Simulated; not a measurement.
# GaSnB: a trial structure relaxed, part 2 of 2

Where does this trial cell of GaSnB go when cell and atoms are let free?

DFT PBE, scalar-relativistic, plane waves, PAW.

## Step 4: Relaxation on the finer mesh

The end of the coarse run is made exact in the group found at a tolerance of 0.06 Å and reduced to its primitive cell.

Contents of input.yaml:

```yaml
crystal:
  lattice:
    - [3.8735591249, 0.0, 0.0]
    - [-1.9367795624, 3.3546006052, 0.0]
    - [0.0, 0.0, 4.8521997904]
  atoms:
    - { symbol: Ga, position: [0.0, 0.0, 0.5] }
    - { symbol: Sn, position: [0.6666666667, 0.3333333333, 0.0] }
    - { symbol: B, position: [0.3333333333, 0.6666666667, 0.0] }
basis:
  ecutwfc: 420
kpoints:
  mp_grid: { grid: [12, 12, 10] }
hamiltonian:
  xc: pbe
scf:
  occupations: { method: gaussian, width: 0.1 }
output:
  forces: true
  stress: true
  eigenvalues: true
  write_density: true
  write_potential: true
  elf: true
  volumetric_format: npy
relax:
  adjacent_minimum: "off"
  f_tol: 0.01
  max_steps: 80
  cell: { stress_tol: 0.05 }
```

Started as:

```sh
dft run input.yaml --threads 1 --pin off --max-ram 2560MiB --backend cpu --events-out ev --progress --plain --runs-dir out
```

What it wrote:

```text
Warning: RAYON_NUM_THREADS=1 ignored (pool sized by the plan → 1); use --threads N
Engine: dft, aarch64-unknown-linux-gnu
Pseudopotentials: kind: paw
Pseudopotential: Ga, paw, valence charge 13, recommended cutoff 420 eV (normal), Ga.paw
Pseudopotential: Sn, paw, valence charge 14, recommended cutoff 420 eV (normal), Sn.paw
Pseudopotential: B, paw, valence charge 3, recommended cutoff 420 eV (normal), B.paw
Functional definition: PBE
  parameter kappa = 0.804
  parameter beta = 0.06672455060314922
  exchange = pbe_x(kappa = kappa, mu = beta*pi^2/3)
  correlation = pbe_c(beta = beta)
Crystal: 3 atoms, lattice volume = 63.051 Å³
Basis set: ecut = 420 eV, 1241 PW (Γ), exchange–correlation on 54×54×72 points (8 copies of the dense FFT grid, shifted against one another)
Bands: 19, of which v1, the nominal top of the filled ones, is band 15 counted from 1 (14 counted from 0)
Symmetry: 12 space group operations
Space group: P-6m2 (ITA 187), of the structure as read, at distance tolerance 4.0e-5 Å
k-points: 114 of 1440 (time reversal used)
Non-local potential: Ga, projectors of the file, l = 0: 2, l = 1: 2, l = 2: 3, l = 3: 1
Non-local potential: Sn, projectors of the file, l = 0: 2, l = 1: 2, l = 2: 2, l = 3: 2
Non-local potential: B, projectors of the file, l = 0: 2, l = 1: 2, l = 2: 1
PAW form: soft (Blöchl's): semilocal exchange-correlation on the pseudo side does not see the compensation charge
PAW one-centre angular grid: Ga, 590 points (default); XC on 64 Gauss nodes
PAW one-centre angular grid: Sn, 590 points (default); XC on 64 Gauss nodes
PAW one-centre angular grid: B, 110 points (default); XC on 64 Gauss nodes
Initial density: superposition of atomic densities (neutral atoms: chi_scale 0, normalization atom), corrected by the library's trained network
Initial wavefunctions: pseudopotential atomic-orbital guess
Functional: x = pbe(κ = 0.804, μ = 0.2195149727645171), c = pbe(β = 0.06672455060314922)
SCF iter   1: F=—  HF=-9961.071084 eV  |F-HF|=—  |Δ(HF+E_count)|=         —  Δρ=2.41e-3  dr2=8.74e-3  ethr=1.77e-3  ⟨swp⟩=5.8  Hψ=10755  notcnv=0
preconditioner: auto → Kerker (q_TF=auto, 2.411 Å⁻¹)  [metal: Δε(μ)=0.037 eV  Ē_g=16.397 eV  σ=0.100 eV  W_gap=0.20  n_scr=20 (ndim 8)  ℏωp=25.6 eV  f_vac=0.000  D(μ)=0.45/eV (n_scr^D=0)]
SCF iter   2: F=—  HF=-9961.069008 eV  |F-HF|=—  |Δ(HF+E_count)|=   2.08e-3  Δρ=1.41e-3  dr2=3.88e-3  ethr=2.91e-5  ⟨swp⟩=1.1  Hψ=3100  notcnv=0
SCF iter   3: F=—  HF=-9961.068171 eV  |F-HF|=—  |Δ(HF+E_count)|=   8.37e-4  Δρ=6.05e-4  dr2=7.11e-4  ethr=1.29e-5  ⟨swp⟩=2.0  Hψ=2494  notcnv=0
SCF iter   4: F=—  HF=-9961.067974 eV  |F-HF|=—  |Δ(HF+E_count)|=   1.96e-4  Δρ=1.92e-4  dr2=3.96e-5  ethr=2.37e-6  ⟨swp⟩=3.0  Hψ=3931  notcnv=0
SCF iter   5: F=—  HF=-9961.067992 eV  |F-HF|=—  |Δ(HF+E_count)|=   1.80e-5  Δρ=1.32e-4  dr2=1.16e-5  ethr=1.32e-7  ⟨swp⟩=2.1  Hψ=3411  notcnv=0
SCF iter   6: F=—  HF=-9961.067983 eV  |F-HF|=—  |Δ(HF+E_count)|=   9.20e-6  Δρ=4.97e-5  dr2=3.12e-6  ethr=3.88e-8  ⟨swp⟩=2.0  Hψ=3198  notcnv=0
SCF iter   7: F=—  HF=-9961.067983 eV  |F-HF|=—  |Δ(HF+E_count)|=   4.10e-7  Δρ=1.23e-5  dr2=1.36e-7  ethr=1.04e-8  ⟨swp⟩=2.0  Hψ=3573  notcnv=0
SCF iter   8: F=-9961.067983 eV  HF=-9961.067983 eV  |F-HF|=1.00e-9  |Δ(HF+E_count)|=   2.78e-8  Δρ=3.13e-6  dr2=9.74e-9  ethr=3.33e-10  ⟨swp⟩=9.4  Hψ=14568  notcnv=0
the search or the solves at the SCF's close seem to have found levels that the self-consistency loop had missed (the run counts 1). By its estimate they hold under 1e-12 electrons; where the run keeps them, the occupations were computed again with them
SCF 1 converged in 8 iterations: F = -9961.067983 eV  dr2 = 9.74e-9
relax step   1: F+E_penalty+E_count = -9961.06798280 eV  Δ(F+E_penalty+E_count) = +0.000e0 eV  max|allowed force component| = 2.714e-16 eV/Å  Δτ_max = 0.0000 Å  P = -0.110 GPa  Ω = 63.051 Å³  (8 SCF iters, dr2 threshold 1.00e-7 eV, accepted)
Crystal: 3 atoms, lattice volume = 62.758 Å³
Initial density: handed on by an earlier stage of this run
Initial wavefunctions: those handed on with the density
iter 1 solved again at ethr=7.16e-8 eV; its pass at ethr=3.10e-3 eV (dr2=2.15e-5 eV) is discarded
SCF iter   1: F=—  HF=-9961.068746 eV  |F-HF|=—  |Δ(HF+E_count)|=         —  Δρ=2.14e-4  dr2=2.59e-5  ethr=7.16e-8  ⟨swp⟩=3.0  Hψ=14718  notcnv=0
preconditioner: auto → Kerker (q_TF=auto, 2.412 Å⁻¹)  [metal: Δε(μ)=0.019 eV  Ē_g=16.385 eV  σ=0.100 eV  W_gap=0.11  n_scr=20 (ndim 8)  ℏωp=25.7 eV  f_vac=0.000  D(μ)=0.57/eV (n_scr^D=0)]
SCF iter   2: F=—  HF=-9961.068756 eV  |F-HF|=—  |Δ(HF+E_count)|=   1.00e-5  Δρ=1.33e-4  dr2=1.16e-5  ethr=7.16e-8  ⟨swp⟩=1.0  Hψ=2166  notcnv=0
SCF iter   3: F=-9961.068755 eV  HF=-9961.068756 eV  |F-HF|=1.54e-7  |Δ(HF+E_count)|=   4.04e-8  Δρ=1.75e-5  dr2=2.65e-7  ethr=1.00e-9  ⟨swp⟩=9.2  Hψ=16702  notcnv=0
SCF 2 converged in 3 iterations: F = -9961.068755 eV  dr2 = 2.65e-7
relax step   2: F+E_penalty+E_count = -9961.06875547 eV  Δ(F+E_penalty+E_count) = -7.727e-4 eV  max|allowed force component| = 5.119e-16 eV/Å  Δτ_max = 0.0000 Å  P = -0.035 GPa  Ω = 62.758 Å³  energy of the carried Pulay correction = +1.102e-4 eV  (3 SCF iters, dr2 threshold 3.00e-7 eV, accepted)
Crystal: 3 atoms, lattice volume = 62.627 Å³
iter 1 solved again at ethr=1.80e-8 eV; its pass at ethr=3.10e-3 eV (dr2=5.40e-6 eV) is discarded
SCF iter   1: F=—  HF=-9961.068867 eV  |F-HF|=—  |Δ(HF+E_count)|=         —  Δρ=9.85e-5  dr2=7.06e-6  ethr=1.80e-8  ⟨swp⟩=3.0  Hψ=14562  notcnv=0
preconditioner: auto → Kerker (q_TF=auto, 2.413 Å⁻¹)  [metal: Δε(μ)=0.020 eV  Ē_g=16.390 eV  σ=0.100 eV  W_gap=0.11  n_scr=20 (ndim 8)  ℏωp=25.7 eV  f_vac=0.000  D(μ)=0.60/eV (n_scr^D=2)]
SCF iter   2: F=—  HF=-9961.068877 eV  |F-HF|=—  |Δ(HF+E_count)|=   1.02e-5  Δρ=6.33e-5  dr2=3.47e-6  ethr=1.80e-8  ⟨swp⟩=1.0  Hψ=2166  notcnv=0
SCF iter   3: F=—  HF=-9961.068877 eV  |F-HF|=—  |Δ(HF+E_count)|=   7.75e-9  Δρ=1.85e-5  dr2=2.06e-7  ethr=1.16e-8  ⟨swp⟩=2.1  Hψ=3015  notcnv=0
SCF iter   4: F=-9961.068877 eV  HF=-9961.068877 eV  |F-HF|=3.75e-9  |Δ(HF+E_count)|=   1.81e-7  Δρ=8.39e-6  dr2=3.98e-8  ethr=1.47e-10  ⟨swp⟩=9.6  Hψ=17199  notcnv=0
SCF 3 converged in 4 iterations: F = -9961.068877 eV  dr2 = 3.98e-8
  Residual-converged pass: ⟨swp⟩=1.1  Hψ=2633  notcnv=0  max |occ|·‖R‖ = 7.0e-9 eV (tolerance 1.0e-8 eV)  dr2=3.98e-8  dr2_onsite=3.91e-9  max |Δocc| = 1.6e-11
relax step   3: F+E_penalty+E_count = -9961.06887702 eV  Δ(F+E_penalty+E_count) = -1.215e-4 eV  max|allowed force component| = 3.176e-16 eV/Å  Δτ_max = 0.0000 Å  P = -0.001 GPa  Ω = 62.627 Å³  energy of the carried Pulay correction = +1.600e-4 eV  (4 SCF iters, dr2 threshold 4.40e-8 eV, accepted)
Initial wavefunctions: pseudopotential atomic-orbital guess (no wavefunctions were taken with the density)
iter 1 solved again at ethr=3.40e-7 eV; its pass at ethr=3.10e-3 eV (dr2=1.02e-4 eV) is discarded
SCF iter   1: F=—  HF=-9961.068708 eV  |F-HF|=—  |Δ(HF+E_count)|=         —  Δρ=1.30e-5  dr2=4.79e-8  ethr=3.40e-7  ⟨swp⟩=2.1  Hψ=15633  notcnv=0
eigensolver tolerance schedule: the retry pair's looser diagonalisation over-reported the residual by 2127.11 of it (diagonalisation noise at 0.30 of the residual, at the tolerance the schedule requests for it); recorded, not acted on — ethr = c·dr2/N_el stays at c = 1.0e-1
preconditioner: auto → Kerker (q_TF=auto, 2.413 Å⁻¹)  [metal: Δε(μ)=0.021 eV  Ē_g=16.391 eV  σ=0.100 eV  W_gap=0.12  n_scr=20 (ndim 8)  ℏωp=25.7 eV  f_vac=0.000  D(μ)=0.60/eV (n_scr^D=2)]
SCF iter   2: F=—  HF=-9961.068721 eV  |F-HF|=—  |Δ(HF+E_count)|=   1.28e-5  Δρ=8.17e-6  dr2=2.62e-8  ethr=1.60e-10  ⟨swp⟩=3.1  Hψ=4419  notcnv=0
SCF iter   3: F=—  HF=-9961.068721 eV  |F-HF|=—  |Δ(HF+E_count)|=   2.76e-8  Δρ=3.29e-6  dr2=7.47e-9  ethr=8.72e-11  ⟨swp⟩=2.0  Hψ=2638  notcnv=0
SCF iter   4: F=—  HF=-9961.068721 eV  |F-HF|=—  |Δ(HF+E_count)|=   3.14e-9  Δρ=8.44e-7  dr2=8.78e-10  ethr=2.49e-11  ⟨swp⟩=2.0  Hψ=2712  notcnv=0
SCF iter   5: F=—  HF=-9961.068721 eV  |F-HF|=—  |Δ(HF+E_count)|=  2.11e-10  Δρ=2.66e-7  dr2=8.93e-11  ethr=2.93e-12  ⟨swp⟩=2.0  Hψ=2730  notcnv=0
SCF iter   6: F=-9961.068721 eV  HF=-9961.068721 eV  |F-HF|=3.09e-11  |Δ(HF+E_count)|=  5.46e-12  Δρ=1.82e-7  dr2=1.51e-11  ethr=1.00e-12  ⟨swp⟩=7.1  Hψ=11595  notcnv=0
SCF 4 converged in 6 iterations: F = -9961.068721 eV  dr2 = 1.51e-11
relax step   4: F+E_penalty+E_count = -9961.06872071 eV  Δ(F+E_penalty+E_count) = +1.563e-4 eV  max|allowed force component| = 3.917e-16 eV/Å  Δτ_max = 0.0000 Å  P = -0.002 GPa  Ω = 62.627 Å³  stress off target by 1.04e-2 GPa  SCF on the basis re-selected at this cell (its energy is not comparable with the rows above)  (6 SCF iters)
basis re-selected at this cell: Δ(F+E_penalty+E_count) = +1.563e-4 eV, ΔP = -0.002 GPa vs the last step (what re-selecting the basis moved, of the pressure what is left beyond the Pulay correction that the steps carried, after the strain that the cell walked since its last selection, with what the two solves' SCF thresholds leave and, on support functions, any second-order correction that the steps lacked; it is no measure of the basis error at this ecutwfc). This SCF's stress stands 1.04e-2 GPa from its target on what of the cell is left free (relax.cell.stress_tol is 5.00e-2 GPa) and its largest allowed force component is 3.92e-16 eV/Å (relax.f_tol is 1.00e-2 eV/Å): within both
SCF converged after 6 iterations
Free energy (F): -9961.068721 eV
Harris-Foulkes:  -9961.068721 eV  (|F-HF|=3.09e-11)
Internal energy: -9961.065730 eV  (E = F + TS)
E sigma→0 (E₀):  -9961.067225 eV
Entropy (-TS):   -0.002991 eV (-0.997 meV/atom)
Fermi energy:    8.059223 eV
--- Per-component energies (eV) ---
  E_band       = -162.079654
  E_kinetic    = 343.957999
  E_local      = -2977.330957  (includes V_loc(G=0)·N_el)
  E_nonlocal   = 401.184947
  E_hartree    = 1511.001313
  E_xc         = -481.187300
  E_vxc        = -188.536280  (∫ρ·V_xc dr)
  E_paw        = -6200.430751  (= ΣΔE_a)
  E_vpaw       = -763.357958  (= ΣTr[D̂ρ^β])
  E_aug_tail   = -0.000125  (compensation charges beyond the density's cutoff)
  E_ewald      = -2558.260856
  E_smearing   = -0.002991  (= −TS)
  E_closure    = -0.000000  (closes the sum)
  Σ components = -9961.068721   (vs F -9961.068721, Δ=0.00e0)
--- Forces (eV/Å), atoms counted from 1 ---
  atom   1  Ga    -0.00000000    -0.00000000     0.00000000
  atom   2  Sn    -0.00000000    -0.00000000     0.00000000
  atom   3  B      0.00000000     0.00000000    -0.00000000
  max |Σ_I F_I| component: 3.79e-16 eV/Å
--- Stress (GPa, compression-positive) ---
        0.002027       0.000000       0.000000
        0.000000       0.002027      -0.000000
        0.000000      -0.000000      -0.010434
  P = ⅓ Tr σ = -0.0021 GPa (-0.021 kbar)
--- Band table (eV; the first three rows and the last of 114) ---
  k-point 0: bands = ["-13.1197", "-13.0003", "-13.0003", "-12.9844", "-12.9844", "-6.7860", "-6.7637", "-6.7637", "-6.7624", "-6.7624", "-2.9657", "3.6561", "4.6159", "7.8901", "7.8901", "10.5333", "11.1493", "11.1493", "13.4251"]
  k-point 1: bands = ["-13.1194", "-13.0004", "-13.0004", "-12.9844", "-12.9844", "-6.7853", "-6.7636", "-6.7636", "-6.7624", "-6.7624", "-2.9241", "2.9724", "5.3946", "7.8975", "7.8975", "10.5516", "11.2156", "11.2156", "13.3195"]
  k-point 2: bands = ["-13.1185", "-13.0006", "-13.0006", "-12.9845", "-12.9845", "-6.7836", "-6.7636", "-6.7636", "-6.7625", "-6.7625", "-2.8061", "2.0845", "6.5624", "7.9171", "7.9171", "10.5912", "11.4133", "11.4133", "13.0640"]
  k-point 113: bands = ["-13.0786", "-13.0196", "-13.0165", "-12.9611", "-12.9339", "-6.7817", "-6.7788", "-6.7635", "-6.7532", "-6.7508", "0.9607", "1.4990", "3.5513", "3.6119", "5.8889", "6.3377", "12.4278", "12.8219", "13.5452"]
--- Relaxed structure (3 steps of the walk, 3 accepted, 1 SCFs on fresh bases) ---
  F+E_penalty+E_count = -9961.06872071 eV   max|allowed force component| = 3.917e-16 eV/Å   (the final SCF, on the basis selected at the relaxed cell)
  cell:  # Å, volume = 62.6269 Å³
    - [3.876884746455824, -2.889229857685437e-11, 4.0412077254829735e-30]
    - [-1.9384423732028906, 3.3574806779895825, -4.696302174411885e-19]
    - [-1.5652774895219616e-34, -6.79287912570947e-19, 4.811323073121558]
  atoms:
    - { symbol: Ga, position: [4.1046381939752964e-33, 8.04075751781671e-33, 0.5] }
    - { symbol: Sn, position: [0.6666666666666667, 0.33333333333333326, -2.6481536735324493e-34] }
    - { symbol: B, position: [0.3333333333333333, 0.6666666666666666, -8.907425992790966e-34] }
```

Run time: 74 s. Hardware: 1 thread of Arm Neoverse V1, shared host; peak memory 0.46 GiB.

Step by step:

```csv
step,E - E(step 1) (eV/cell),largest force component (eV/Å),pressure (GPa),volume (Å³)
1,0.0000,0.0000,-0.11,63.05
2,-0.0008,0.0000,-0.03,62.76
3,-0.0009,0.0000,0.00,62.63
4,-0.0007,0.0000,0.00,62.63
```

Step 1 is the start. Step 4 repeats the geometry before it on a plane-wave basis chosen anew for that cell, so its energy need not be comparable with the rows above.

|  | before | after | change |
| --- | --- | --- | --- |
| a (Å) | 3.874 | 3.877 | +0.1 % |
| b (Å) | 3.874 | 3.877 | +0.1 % |
| c (Å) | 4.852 | 4.811 | -0.8 % |
| volume (Å³/atom) | 21.02 | 20.88 | -0.7 % |
| shortest distance (Å) | 2.236 | 2.238 | +0.1 % |
| space group (0.01 Å) | P-6m2 | P-6m2 | same |

The run keeps the 12 symmetry operations of the start, so it could not have lowered the symmetry.

Density in a lattice plane of the grid's cell (edges 3.88 and 3.88 Å, at 1.000 of the third edge), which holds Sn and B.

Ten even steps from '0' (0.06 e/Å³) to '9' (15.71 e/Å³):
```
000000000000000000000000
000000000000000000000000
000000000000000000000000
000000000000000000000000
000000000000000000000000
000000000000000000000000
000000000000000000000000
000000000000000000000000
000000000000000000110000
000000000000000112221100
000000000000001234432100
000000000000013578642100
000000000000135899642000
000000000001247997421000
000000000001246664210000
000000000001233331100000
000000000000111110000000
000000000000000000000000
000000000000000000000000
000000000000000000000000
```
Columns run along the first of these edges and rows up along the second, over one cell in 24 and 20 even steps from the bottom left corner. Atoms in the plane (fractional): Sn at (0.67, 0.33), B at (0.33, 0.67).

ELF in the same plane.

Ten even steps from ' ' (0.00) to '@' (0.88):
```
      ..::==++####%%%%@@@@%%%%##**++--::..      
    ..::==++##%%@@@@@@@@@@@@%%##**++--::..      
....::==++##%%%%@@@@@@@@@@%%%%##**==--::........
::--==**########********########**++--::::::..::
==++**##%%##**--::..::--**##%%##**++==----::----
++**%%%%%%**--      ..==##%%%%##**++==--------==
**##@@@@%%++..      --##@@@@%%##++==----------==
**%%@@@@%%++..  ..--##@@@@@@##++--------------==
**%%@@@@%%**----++%%@@@@@@**==----::::::::----==
**%%@@@@%%##**##%%@@@@%%**==--::..........::--==
**%%@@@@%%####%%@@@@##++--::....        ..::--==
**##%%%%####%%%%%%##++--::..            ..::--==
**######****####**++----::              ..::--==
++++++++++++++++==----::..            ..::----==
==----------====------::..          ..::------==
::::....::::----------::..        ..::----------
..........::::--------::::......::----------::..
        ..::::----------::::::------------::....
        ..::----========----==========--::..    
      ....::==++++**************++++==::....    
```
Columns run along the first of these edges and rows up along the second, over one cell in 24 and 20 even steps from the bottom left corner. Atoms in the plane (fractional): Sn at (0.67, 0.33), B at (0.33, 0.67).

Both are smooth fields of the valence electrons: close to the nuclei they are not physical.

Maxima of ELF outside the ion cores: 0.88 on the B–Sn line, 0.8 Å from B.

## Step 5: What came out

The summary covers parts 1 to 2. Changes of volume or cell count from the first structure of part 1.

```
                              quantity                                                                       value
symmetry at the end (tolerance 0.05 Å)                                                 space group P-6m2 (No. 187)
                     conventional cell  a = 3.877 Å, b = 3.877 Å, c = 4.811 Å, α = 90.00°, β = 90.00°, γ = 120.00°
                                volume                                                               20.88 Å³/atom
     energy over the elements, grey Sn                                                               +0.69 eV/atom
                       gap on the mesh                                                                none (metal)
```

**Reading.** The space group P-6m2 (No. 187) is kept, and the volume per atom grows by 26.6 % from the first guess. The formation energy is positive, so the separate elements lie lower. No finished test with a distortion of lower symmetry is shown, so the end may be a saddle point.
